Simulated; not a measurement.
# BN: two normal modes frozen in, part 2 of 4

A grid of calculations on BN (P6_3mc, No. 186; 4 atoms in the cell), to see where the energy is lowest and how it rises around there.

DFT LDA, scalar-relativistic, plane waves, PAW.

### Step 4. Relaxing cell and atoms

input.yaml reads:

```yaml
crystal:
  lattice:
    - [2.5224119583, 0.0, 0.0]
    - [-1.2612059792, 2.1844728347, 0.0]
    - [0.0, 0.0, 4.1749940278]
  atoms:
    - { symbol: B, position: [0.6666666667, 0.3333333333, 0.9996905229] }
    - { symbol: B, position: [0.3333333333, 0.6666666667, 0.4996905229] }
    - { symbol: "N", position: [0.6666666667, 0.3333333333, 0.6253094771] }
    - { symbol: "N", position: [0.3333333333, 0.6666666667, 0.1253094771] }
basis:
  ecutwfc: 520.0
kpoints:
  mp_grid: { grid: [12, 12, 6] }
hamiltonian:
  xc: lda
  pseudopotentials: { kind: paw }
scf:
  occupations: { method: gaussian, width: 0.02 }
output:
  forces: true
  stress: true
  eigenvalues: true
relax:
  adjacent_minimum: "off"
  f_tol: 0.005
  max_steps: 80
  cell: { stress_tol: 0.05 }
```

Launch:

```bash
$ dft run input.yaml --threads 1 --pin off --max-ram 2048MiB --backend cpu --events-out ev --progress --plain --runs-dir out
```

Output:

```text
Warning: RAYON_NUM_THREADS=1 ignored (pool sized by the plan → 1); use --threads N
Engine: dft, aarch64-unknown-linux-gnu
Pseudopotentials: kind: paw
Pseudopotential: B, paw, valence charge 3, recommended cutoff 420 eV (normal), B.paw
Pseudopotential: N, paw, valence charge 5, recommended cutoff 420 eV (normal), N.paw
Functional definition: SPW92
  exchange = slater_x
  correlation = pw_c
Crystal: 4 atoms, lattice volume = 23.005 Å³
Basis set: ecut = 520 eV, 627 PW (Γ)
Bands: 12, of which v1, the nominal top of the filled ones, is band 8 counted from 1 (7 counted from 0)
Symmetry: 12 space group operations
Space group: P63mc (ITA 186), of the structure as read, at distance tolerance 2.8e-5 Å
k-points: 76 of 864 (time reversal used)
Non-local potential: B, projectors of the file, l = 0: 2, l = 1: 2, l = 2: 1
Non-local potential: N, projectors of the file, l = 0: 2, l = 1: 2, l = 2: 1
PAW form: soft (Blöchl's): semilocal exchange-correlation on the pseudo side does not see the compensation charge
PAW frozen core: B, regenerated for the run's functional, and the local potential with it (the file was generated under x = pbe(κ = 0.804, μ = 0.2195149727645171), c = pbe(β = 0.06672455060314922))
PAW frozen core: N, regenerated for the run's functional, and the local potential with it (the file was generated under x = pbe(κ = 0.804, μ = 0.2195149727645171), c = pbe(β = 0.06672455060314922))
PAW one-centre angular grid: B, 110 points (default); XC on 64 Gauss nodes
PAW one-centre angular grid: N, 110 points (default); XC on 64 Gauss nodes
Initial density: superposition of atomic densities (neutral atoms: chi_scale 0, normalization atom), corrected by the library's trained network
Initial wavefunctions: pseudopotential atomic-orbital guess
Functional: x = slater, c = lda
SCF iter   1: F=—  HF=-1052.888540 eV  |F-HF|=—  |Δ(HF+E_count)|=         —  Δρ=1.03e-2  dr2=1.82e-2  ethr=1.77e-3  ⟨swp⟩=5.3  Hψ=5199  notcnv=0
preconditioner: auto → none  [insulator: Δε(μ)=4.844 eV  Ē_g=17.744 eV  σ=0.020 eV  W_gap=1.00  n_scr=2 (ndim 8)  ℏωp=31.0 eV  f_vac=0.000  D(μ)=0.00/eV (n_scr^D=0)  ε∞_Penn≈4.0]
SCF iter   2: F=—  HF=-1052.883295 eV  |F-HF|=—  |Δ(HF+E_count)|=   5.24e-3  Δρ=4.05e-3  dr2=1.43e-3  ethr=1.14e-4  ⟨swp⟩=2.9  Hψ=2303  notcnv=0
SCF iter   3: F=—  HF=-1052.882851 eV  |F-HF|=—  |Δ(HF+E_count)|=   4.44e-4  Δρ=1.69e-3  dr2=1.93e-4  ethr=8.95e-6  ⟨swp⟩=2.0  Hψ=1632  notcnv=0
SCF iter   4: F=—  HF=-1052.882795 eV  |F-HF|=—  |Δ(HF+E_count)|=   5.55e-5  Δρ=2.36e-4  dr2=3.38e-6  ethr=1.20e-6  ⟨swp⟩=1.0  Hψ=912  notcnv=0
SCF iter   5: F=—  HF=-1052.882796 eV  |F-HF|=—  |Δ(HF+E_count)|=   2.30e-7  Δρ=1.57e-5  dr2=1.92e-8  ethr=2.11e-8  ⟨swp⟩=2.4  Hψ=1515  notcnv=0
SCF iter   6: F=-1052.882796 eV  HF=-1052.882796 eV  |F-HF|=3.14e-11  |Δ(HF+E_count)|=   2.69e-9  Δρ=1.78e-6  dr2=1.65e-10  ethr=1.20e-10  ⟨swp⟩=1.4  Hψ=2972  notcnv=0
SCF 1 converged in 6 iterations: F = -1052.882796 eV  dr2 = 1.65e-10
relax step   1: F+E_penalty+E_count = -1052.88279570 eV  Δ(F+E_penalty+E_count) = +0.000e0 eV  max|allowed force component| = 7.455e-4 eV/Å  Δτ_max = 0.0000 Å  P = +0.309 GPa  Ω = 23.005 Å³  (6 SCF iters, dr2 threshold 1.00e-7 eV, accepted)
Crystal: 4 atoms, lattice volume = 23.015 Å³
Initial density: handed on by an earlier stage of this run
Initial wavefunctions: those handed on with the density
iter 1 solved again at ethr=1.82e-8 eV; its pass at ethr=3.10e-3 eV (dr2=2.91e-6 eV) is discarded
SCF iter   1: F=—  HF=-1052.882815 eV  |F-HF|=—  |Δ(HF+E_count)|=         —  Δρ=1.29e-4  dr2=2.88e-6  ethr=1.82e-8  ⟨swp⟩=2.8  Hψ=6406  notcnv=0
preconditioner: auto → none  [insulator: Δε(μ)=4.930 eV  Ē_g=17.783 eV  σ=0.020 eV  W_gap=1.00  n_scr=2 (ndim 8)  ℏωp=31.0 eV  f_vac=0.000  D(μ)=0.00/eV (n_scr^D=0)  ε∞_Penn≈4.0]
SCF iter   2: F=-1052.882813 eV  HF=-1052.882814 eV  |F-HF|=2.00e-7  |Δ(HF+E_count)|=   1.02e-6  Δρ=5.01e-5  dr2=3.49e-7  ethr=2.50e-9  ⟨swp⟩=2.8  Hψ=3596  notcnv=0
SCF 2 converged in 2 iterations: F = -1052.882813 eV  dr2 = 3.49e-7
relax step   2: F+E_penalty+E_count = -1052.88281334 eV  Δ(F+E_penalty+E_count) = -1.764e-5 eV  max|allowed force component| = 3.891e-3 eV/Å  Δτ_max = 0.0001 Å  P = +0.136 GPa  Ω = 23.015 Å³  energy of the carried Pulay correction = -7.029e-7 eV  (2 SCF iters, dr2 threshold 4.00e-7 eV, accepted)
Crystal: 4 atoms, lattice volume = 23.023 Å³
iter 1 solved again at ethr=1.53e-8 eV; its pass at ethr=3.10e-3 eV (dr2=2.45e-6 eV) is discarded
SCF iter   1: F=—  HF=-1052.882817 eV  |F-HF|=—  |Δ(HF+E_count)|=         —  Δρ=1.10e-4  dr2=2.35e-6  ethr=1.53e-8  ⟨swp⟩=1.0  Hψ=5828  notcnv=0
preconditioner: auto → none  [insulator: Δε(μ)=4.930 eV  Ē_g=17.779 eV  σ=0.020 eV  W_gap=1.00  n_scr=2 (ndim 8)  ℏωp=31.0 eV  f_vac=0.000  D(μ)=0.00/eV (n_scr^D=0)  ε∞_Penn≈4.0]
SCF iter   2: F=—  HF=-1052.882817 eV  |F-HF|=—  |Δ(HF+E_count)|=   8.67e-7  Δρ=4.37e-5  dr2=3.19e-7  ethr=1.47e-8  ⟨swp⟩=2.0  Hψ=1520  notcnv=0
SCF iter   3: F=—  HF=-1052.882816 eV  |F-HF|=—  |Δ(HF+E_count)|=   1.07e-7  Δρ=1.69e-5  dr2=5.59e-8  ethr=3.44e-10  ⟨swp⟩=4.5  Hψ=3573  notcnv=0
SCF iter   4: F=-1052.882816 eV  HF=-1052.882816 eV  |F-HF|=8.21e-11  |Δ(HF+E_count)|=   1.75e-8  Δρ=2.92e-6  dr2=6.29e-10  ethr=3.44e-10  ⟨swp⟩=4.0  Hψ=3018  notcnv=0
SCF 3 converged in 4 iterations: F = -1052.882816 eV  dr2 = 6.29e-10
relax step   3: F+E_penalty+E_count = -1052.88281647 eV  Δ(F+E_penalty+E_count) = -3.133e-6 eV  max|allowed force component| = 1.740e-3 eV/Å  Δτ_max = 0.0000 Å  P = -0.003 GPa  Ω = 23.023 Å³  energy of the carried Pulay correction = -1.202e-6 eV  (4 SCF iters, dr2 threshold 5.51e-8 eV, accepted)
Initial wavefunctions: pseudopotential atomic-orbital guess (no wavefunctions were taken with the density)
iter 1 solved again at ethr=2.59e-8 eV; its pass at ethr=3.10e-3 eV (dr2=4.15e-6 eV) is discarded
SCF iter   1: F=—  HF=-1052.882817 eV  |F-HF|=—  |Δ(HF+E_count)|=         —  Δρ=3.14e-6  dr2=6.69e-10  ethr=2.59e-8  ⟨swp⟩=3.0  Hψ=7990  notcnv=0
preconditioner: auto → none  [insulator: Δε(μ)=4.931 eV  Ē_g=17.780 eV  σ=0.020 eV  W_gap=1.00  n_scr=2 (ndim 8)  ℏωp=31.0 eV  f_vac=0.000  D(μ)=0.00/eV (n_scr^D=0)  ε∞_Penn≈4.0]
SCF iter   2: F=—  HF=-1052.882818 eV  |F-HF|=—  |Δ(HF+E_count)|=   7.36e-7  Δρ=1.39e-6  dr2=1.51e-10  ethr=4.18e-12  ⟨swp⟩=2.6  Hψ=1629  notcnv=0
SCF iter   3: F=—  HF=-1052.882818 eV  |F-HF|=—  |Δ(HF+E_count)|=  1.05e-11  Δρ=4.99e-7  dr2=4.02e-11  ethr=1.00e-12  ⟨swp⟩=4.6  Hψ=3467  notcnv=0
SCF iter   4: F=-1052.882818 eV  HF=-1052.882818 eV  |F-HF|=4.55e-13  |Δ(HF+E_count)|=  1.27e-11  Δρ=5.51e-8  dr2=2.89e-13  ethr=1.00e-12  ⟨swp⟩=4.0  Hψ=3005  notcnv=0
SCF 4 converged in 4 iterations: F = -1052.882818 eV  dr2 = 2.89e-13
relax step   4: F+E_penalty+E_count = -1052.88281764 eV  Δ(F+E_penalty+E_count) = -1.174e-6 eV  max|allowed force component| = 1.744e-3 eV/Å  Δτ_max = 0.0000 Å  P = -0.002 GPa  Ω = 23.023 Å³  stress off target by 1.31e-2 GPa  SCF on the basis re-selected at this cell (its energy is not comparable with the rows above)  (4 SCF iters)
basis re-selected at this cell: Δ(F+E_penalty+E_count) = -1.174e-6 eV, ΔP = +0.000 GPa vs the last step (what re-selecting the basis moved, of the pressure what is left beyond the Pulay correction that the steps carried, after the strain that the cell walked since its last selection, with what the two solves' SCF thresholds leave and, on support functions, any second-order correction that the steps lacked; it is no measure of the basis error at this ecutwfc). This SCF's stress stands 1.31e-2 GPa from its target on what of the cell is left free (relax.cell.stress_tol is 5.00e-2 GPa) and its largest allowed force component is 1.74e-3 eV/Å (relax.f_tol is 5.00e-3 eV/Å): within both
SCF converged after 4 iterations
Free energy (F): -1052.882818 eV
Harris-Foulkes:  -1052.882818 eV  (|F-HF|=4.55e-13)
Internal energy: -1052.882818 eV  (E = F + TS)
E sigma→0 (E₀):  -1052.882818 eV
Fermi energy:    13.974494 eV
--- Per-component energies (eV) ---
  E_band       = 54.233703
  E_kinetic    = 373.241364
  E_local      = -349.998295  (includes V_loc(G=0)·N_el)
  E_nonlocal   = 117.892444
  E_hartree    = 96.774187
  E_xc         = -185.875967
  E_vxc        = -232.067649  (∫ρ·V_xc dr)
  E_paw        = -383.126425  (= ΣΔE_a)
  E_vpaw       = -48.382554  (= ΣTr[D̂ρ^β])
  E_aug_tail   = 0.000019  (compensation charges beyond the density's cutoff)
  E_ewald      = -722.041902
  E_core_change = 0.251757  (= ΣΔE_core)
  E_smearing   = -0.000000  (= −TS)
  E_closure    = -0.000000  (closes the sum)
  Σ components = -1052.882818   (vs F -1052.882818, Δ=0.00e0)
--- Forces (eV/Å), atoms counted from 1 ---
  atom   1  B      0.00000000     0.00000000    -0.00174412
  atom   2  B     -0.00000000     0.00000000    -0.00174412
  atom   3  N     -0.00000000     0.00000000     0.00174385
  atom   4  N      0.00000000    -0.00000000     0.00174385
  max |Σ_I F_I| component: 5.25e-7 eV/Å
--- Stress (GPa, compression-positive) ---
        0.002863       0.000000      -0.000000
        0.000000       0.002863       0.000000
       -0.000000       0.000000      -0.013089
  P = ⅓ Tr σ = -0.0025 GPa (-0.025 kbar)
--- Band table (eV; the first three rows and the last of 76) ---
  k-point 0: bands = ["-9.0467", "-4.7096", "0.3143", "9.3224", "9.3224", "11.2150", "11.5089", "11.5089", "19.8655", "19.8655", "20.1432", "21.4317"]
  k-point 1: bands = ["-8.8765", "-5.3245", "1.2278", "9.4430", "9.4430", "10.3132", "11.3265", "11.3265", "20.0695", "20.0695", "20.4934", "21.4047"]
  k-point 2: bands = ["-8.3713", "-6.4759", "3.2529", "8.2056", "9.7868", "9.7868", "10.8631", "10.8631", "20.6357", "20.6357", "20.9737", "21.3302"]
  k-point 75: bands = ["-3.3462", "-3.3462", "2.5547", "2.5547", "3.4856", "3.4856", "8.3777", "8.3777", "21.0053", "21.0053", "21.5881", "21.5881"]
--- Relaxed structure (3 steps of the walk, 3 accepted, 1 SCFs on fresh bases) ---
  F+E_penalty+E_count = -1052.88281764 eV   max|allowed force component| = 1.744e-3 eV/Å   (the final SCF, on the basis selected at the relaxed cell)
  cell:  # Å, volume = 23.0227 Å³
    - [2.5233274279416595, 2.887795602900785e-11, 1.245500199404856e-34]
    - [-1.2616637139958389, 2.185265654649086, -8.07658924818539e-35]
    - [-9.424006600685856e-35, -1.354700948848592e-34, 4.1752150364319895]
  atoms:
    - { symbol: B, position: [0.6666666666666666, 0.3333333333333333, 0.999708731034989] }
    - { symbol: B, position: [0.33333333333333337, 0.6666666666666667, 0.4997087310349888] }
    - { symbol: N, position: [0.6666666666666666, 0.3333333333333333, 0.6252912689650109] }
    - { symbol: N, position: [0.33333333333333337, 0.6666666666666667, 0.12529126896501097] }
```

Run time: 23 s. Hardware: 1 thread of Arm Neoverse N1, shared host; peak memory 0.31 GiB.

The steps of the relaxation:

```
step  E - E(step 1) (eV/cell)  largest force component (eV/Å)  pressure (GPa)  volume (Å³)
   1                   0.0000                          0.0007            0.31        23.00
   2                   0.0000                          0.0039            0.14        23.02
   3                   0.0000                          0.0017            0.00        23.02
   4                   0.0000                          0.0017            0.00        23.02
```

Step 1 is the start. Step 4 repeats the geometry before it on a plane-wave basis chosen anew for that cell, so its energy need not be comparable with the rows above.

|  | before | after | change |
| --- | --- | --- | --- |
| a (Å) | 2.522 | 2.523 | 0.0 % |
| b (Å) | 2.522 | 2.523 | 0.0 % |
| c (Å) | 4.175 | 4.175 | 0.0 % |
| volume (Å³/atom) | 5.75 | 5.76 | +0.1 % |
| shortest distance (Å) | 1.548 | 1.548 | 0.0 % |
| space group (0.01 Å) | P6_3mc | P6_3mc | same |

Forces and stress were held to the start's 12 operations: a distortion of lower symmetry was not tested.

### Step 5. Reference run

input.yaml reads:

```yaml
crystal:
  lattice:
    - [2.5233274279, 0.0, 0.0]
    - [-1.261663714, 2.1852656546, 0.0]
    - [0.0, 0.0, 4.1752150364]
  atoms:
    - { symbol: B, position: [0.6666666667, 0.3333333333, 0.999708731] }
    - { symbol: B, position: [0.3333333333, 0.6666666667, 0.499708731] }
    - { symbol: "N", position: [0.6666666667, 0.3333333333, 0.625291269] }
    - { symbol: "N", position: [0.3333333333, 0.6666666667, 0.125291269] }
basis:
  ecutwfc: 520.0
kpoints:
  mp_grid: { grid: [12, 12, 6] }
hamiltonian:
  xc: lda
  pseudopotentials: { kind: paw }
scf:
  occupations: { method: gaussian, width: 0.05 }
output:
  forces: true
  stress: true
  eigenvalues: true
```

Launch:

```bash
$ dft run input.yaml --threads 1 --pin off --max-ram 2048MiB --backend cpu --events-out ev --progress --plain --runs-dir out
```

Output (excerpt; [...] marks lines left out):

```text
Warning: RAYON_NUM_THREADS=1 ignored (pool sized by the plan → 1); use --threads N
[...]
[... 4 set-up lines as earlier in the session ...]
[...]
Crystal: 4 atoms, lattice volume = 23.023 Å³
Basis set: ecut = 520 eV, 627 PW (Γ)
[...]
  atom   3  N     -0.00000000     0.00000000     0.00174263
  atom   4  N      0.00000000     0.00000000     0.00174263
[...]
--- Stress (GPa, compression-positive) ---
        0.002803       0.000000      -0.000000
        0.000000       0.002803       0.000000
       -0.000000       0.000000      -0.013036
  P = ⅓ Tr σ = -0.0025 GPa (-0.025 kbar)
--- Band table (eV; the first three rows and the last of 76) ---
  k-point 0: bands = ["-9.0467", "-4.7097", "0.3143", "9.3223", "9.3223", "11.2150", "11.5089", "11.5089", "19.8654", "19.8654", "20.1432", "21.4317"]
[...]
```

Wall time 4.7 s (1 thread of Arm Neoverse N1, shared host); peak memory 0.3 GiB.

### Step 6. Harmonic modes of this cell

input.yaml, as its differences from that of step 5:

```diff
@@ -20,4 +20,8 @@
 output:
-  forces: true
-  stress: true
   eigenvalues: true
+phonons:
+  method: fd
+  supercell: [1, 1, 1]
+  amplitude: 0.02
+  eigenvectors: true
+  dielectric: false
```

Launch:

```bash
$ dft run input.yaml --threads 1 --pin off --max-ram 2048MiB --backend cpu --events-out ev --progress --plain --runs-dir out
```

Output (excerpt; [...] marks lines left out):

```text
Warning: RAYON_NUM_THREADS=1 ignored (pool sized by the plan → 1); use --threads N
[...]
[... 4 set-up lines as earlier in the session ...]
[...]
Crystal: 4 atoms, lattice volume = 23.023 Å³
Basis set: ecut = 520 eV, 627 PW (Γ)
[...]
  ASR residual: 1.695e-2 → 0.000e0 eV/Å²; symmetrization residual: 1.726e-2 eV/Å²
  largest component of a force at the reference: 1.7e-3 eV/Å
  ASR residual per site (eV/Å²): 1.70e-2 1.70e-2 1.67e-2 1.67e-2
  Γ frequencies (cm⁻¹): 0.00 0.00 0.00 476.23 476.23 983.46 983.46 984.04 1047.99 1081.29 1081.29 1135.51
  density of states and harmonic sums: on the 28×28×15 q-mesh, interpolated from the force constants of a 1×1×1 supercell (no non-analytic term)
  largest difference from the sums on the solved wave vectors: F 9.82e-2 eV, S 3.58e-4 and C_V 2.56e-4 eV/K
[...]
```

It took 68 s on 1 thread of Arm Neoverse N1, shared host; peak memory 0.39 GiB.

The modes, lowest first (cm⁻¹, without the LO–TO term): 1: 0, 2: 0, 3: 0, 4: 476, 5: 476, 6: 983, 7: 983, 8: 984, 9: 1048, 10: 1081, 11: 1081, 12: 1136. Three modes near zero are the rigid translations.

### Step 7. The grid

The energy is mapped over two normal modes frozen in (zone-centre modes of the cell shown).

The axes are (1) amplitude of mode 4 (476 cm⁻¹), largest displacement: 7 values from −0.124 Å; (2) amplitude of mode 12 (1136 cm⁻¹), largest displacement: 7 values from −0.06 Å.

Nothing else is relaxed (the cell and all other modes fixed). Energies count from the relaxed high-symmetry cell. Points are written as (first, second).

The patterns, per unit of each coordinate (Å):

```csv
atom,x1,y1,z1,x2,y2,z2
B1,0.934,0.000,0.000,0.000,0.000,1.000
B2,-0.934,0.000,0.000,0.000,0.000,-1.000
N3,-1.000,0.000,0.000,0.000,0.000,0.465
N4,1.000,0.000,0.000,0.000,0.000,-0.465
```

Of the runs on the grid, 8 are shown in the steps below; the others differ only in the two coordinates.

### Step 8. Point (−0.124 Å, −0.06 Å)

input.yaml reads:

```yaml
crystal:
  lattice:
    - [2.5233274279, 0.0, 0.0]
    - [-1.261663714, 2.1852656546, 0.0]
    - [0.0, 0.0, 4.1752150364]
  atoms:
    - { symbol: B, position: [0.6207527666, 0.3333333333, 0.9853382137] }
    - { symbol: B, position: [0.3792472334, 0.6666666667, 0.5140792483] }
    - { symbol: "N", position: [0.7158081291, 0.3333333333, 0.6186026259] }
    - { symbol: "N", position: [0.2841918709, 0.6666666667, 0.1319799121] }
basis:
  ecutwfc: 520.0
kpoints:
  mp_grid: { grid: [12, 12, 6] }
hamiltonian:
  xc: lda
  pseudopotentials: { kind: paw }
scf:
  occupations: { method: gaussian, width: 0.05 }
output:
  forces: true
  stress: true
  eigenvalues: true
```

Launch:

```bash
$ dft run input.yaml --threads 1 --pin off --max-ram 2048MiB --backend cpu --events-out ev --progress --plain --runs-dir out
```

Output (excerpt; [...] marks lines left out):

```text
Warning: RAYON_NUM_THREADS=1 ignored (pool sized by the plan → 1); use --threads N
[...]
[... 4 set-up lines as earlier in the session ...]
[...]
Crystal: 4 atoms, lattice volume = 23.023 Å³
Basis set: ecut = 520 eV, 627 PW (Γ)
[...]
  atom   3  N     -1.51344149    -0.08460892     1.73781634
  atom   4  N      1.40525896     0.08477694    -1.99685538
[...]
--- Stress (GPa, compression-positive) ---
       -1.752030       4.399772      -1.797808
        4.399772       2.889334      -0.188874
       -1.797808      -0.188874       0.203158
  P = ⅓ Tr σ = 0.4468 GPa (4.468 kbar)
--- Band table (eV; the first three rows and the last of 436) ---
  k-point 0: bands = ["-9.1222", "-4.5866", "0.3381", "9.0132", "9.2541", "11.4423", "11.5364", "11.8378", "19.4118", "20.0341", "20.1512", "21.4930"]
[...]
```

It took 32 s on 1 thread of Arm Neoverse N1, shared host; peak memory 0.45 GiB.

On the map this point reads 0.532 eV.

### Step 9. The run at (−0.124 Å, −0.02 Å)

input.yaml reads:

```yaml
crystal:
  lattice:
    - [2.5233274279, 0.0, 0.0]
    - [-1.261663714, 2.1852656546, 0.0]
    - [0.0, 0.0, 4.1752150364]
  atoms:
    - { symbol: B, position: [0.6207527666, 0.3333333333, 0.9949185586] }
    - { symbol: B, position: [0.3792472334, 0.6666666667, 0.5044989034] }
    - { symbol: "N", position: [0.7158081291, 0.3333333333, 0.6230617213] }
    - { symbol: "N", position: [0.2841918709, 0.6666666667, 0.1275208167] }
basis:
  ecutwfc: 520.0
kpoints:
  mp_grid: { grid: [12, 12, 6] }
hamiltonian:
  xc: lda
  pseudopotentials: { kind: paw }
scf:
  occupations: { method: gaussian, width: 0.05 }
output:
  forces: true
  stress: true
  eigenvalues: true
  write_density: true
  write_potential: true
  elf: true
  volumetric_format: npy
```

Launch:

```bash
$ dft run input.yaml --threads 1 --pin off --max-ram 2048MiB --backend cpu --events-out ev --progress --plain --runs-dir out
```

Output (excerpt; [...] marks lines left out):

```text
[...]
SCF converged after 6 iterations
Free energy (F): -1052.555392 eV
[...]
E sigma→0 (E₀):  -1052.555392 eV
Fermi energy:    13.921463 eV
[...]
--- Forces (eV/Å), atoms counted from 1 ---
  atom   1  B      1.04216545    -0.06655458     1.01394676
  atom   2  B     -1.00577373     0.06650721    -0.96446715
  atom   3  N     -1.49513659    -0.08520517     0.60435581
  atom   4  N      1.45873705     0.08525386    -0.65385884
[...]
--- Stress (GPa, compression-positive) ---
       -3.488068       4.398364      -0.595826
        4.398364       1.226549      -0.063395
       -0.595826      -0.063395       1.012385
  P = ⅓ Tr σ = -0.4164 GPa (-4.164 kbar)
--- Band table (eV; the first three rows and the last of 436) ---
  k-point 0: bands = ["-9.0402", "-4.6632", "0.3672", "9.2475", "9.5496", "11.2434", "11.4228", "11.6006", "19.4699", "20.0607", "20.1113", "21.7446"]
[...]
```

Wall time 40 s (1 thread of Arm Neoverse N1, shared host); peak memory 0.44 GiB.

Density in a lattice plane of the grid's cell (edges 2.52 and 4.18 Å, at 0.333 of the third edge), which holds B and N.

Values in e/Å³, 12 rows by 8 columns:
```
0.34 0.29 0.33 0.49 0.64 0.70 0.72 0.53
0.30 0.18 0.19 0.36 0.74 1.14 1.07 0.64
0.53 0.25 0.22 0.43 1.07 2.05 2.22 1.34
1.03 0.45 0.36 0.67 1.83 3.38 3.66 2.64
1.23 0.61 0.50 0.85 2.02 3.50 3.63 2.78
0.81 0.52 0.47 0.66 1.17 1.87 2.00 1.44
0.38 0.35 0.34 0.37 0.45 0.54 0.54 0.46
0.27 0.32 0.31 0.24 0.20 0.18 0.18 0.21
0.44 0.52 0.46 0.32 0.23 0.20 0.22 0.31
0.77 0.87 0.76 0.58 0.46 0.42 0.47 0.59
0.91 0.96 0.91 0.84 0.72 0.59 0.74 0.84
0.62 0.61 0.65 0.76 0.60 0.29 0.62 0.73
```
Columns run along the first of these edges and rows up along the second, over one cell in 8 and 12 even steps from the bottom left corner. Atoms in the plane (fractional): B at (0.62, 0.99), N at (0.72, 0.62).

ELF in the same plane.

Ten even steps from '0' (0.01) to '9' (0.90):
```
44455531000234
21123333344442
10001356899863
31001368999986
53101368999887
75212477765678
87423677521268
97534788621268
97535789754579
76434688877788
54323467776666
22222333443332
12332211111111
34443210000011
55554321001123
66665432222356
77777654223577
87778764213578
87788752001478
66677741000256
```
Columns run along the first of these edges and rows up along the second, over one cell in 14 and 20 even steps from the bottom left corner. Atoms in the plane (fractional): B at (0.62, 0.99), N at (0.72, 0.62).

Both are smooth fields of the valence electrons: close to the nuclei they are not physical.

Maxima of ELF outside the ion cores: 0.93 on the N–B line, 0.8 Å from N.

On the map this point reads 0.327 eV.

[end of part 2 of 4]
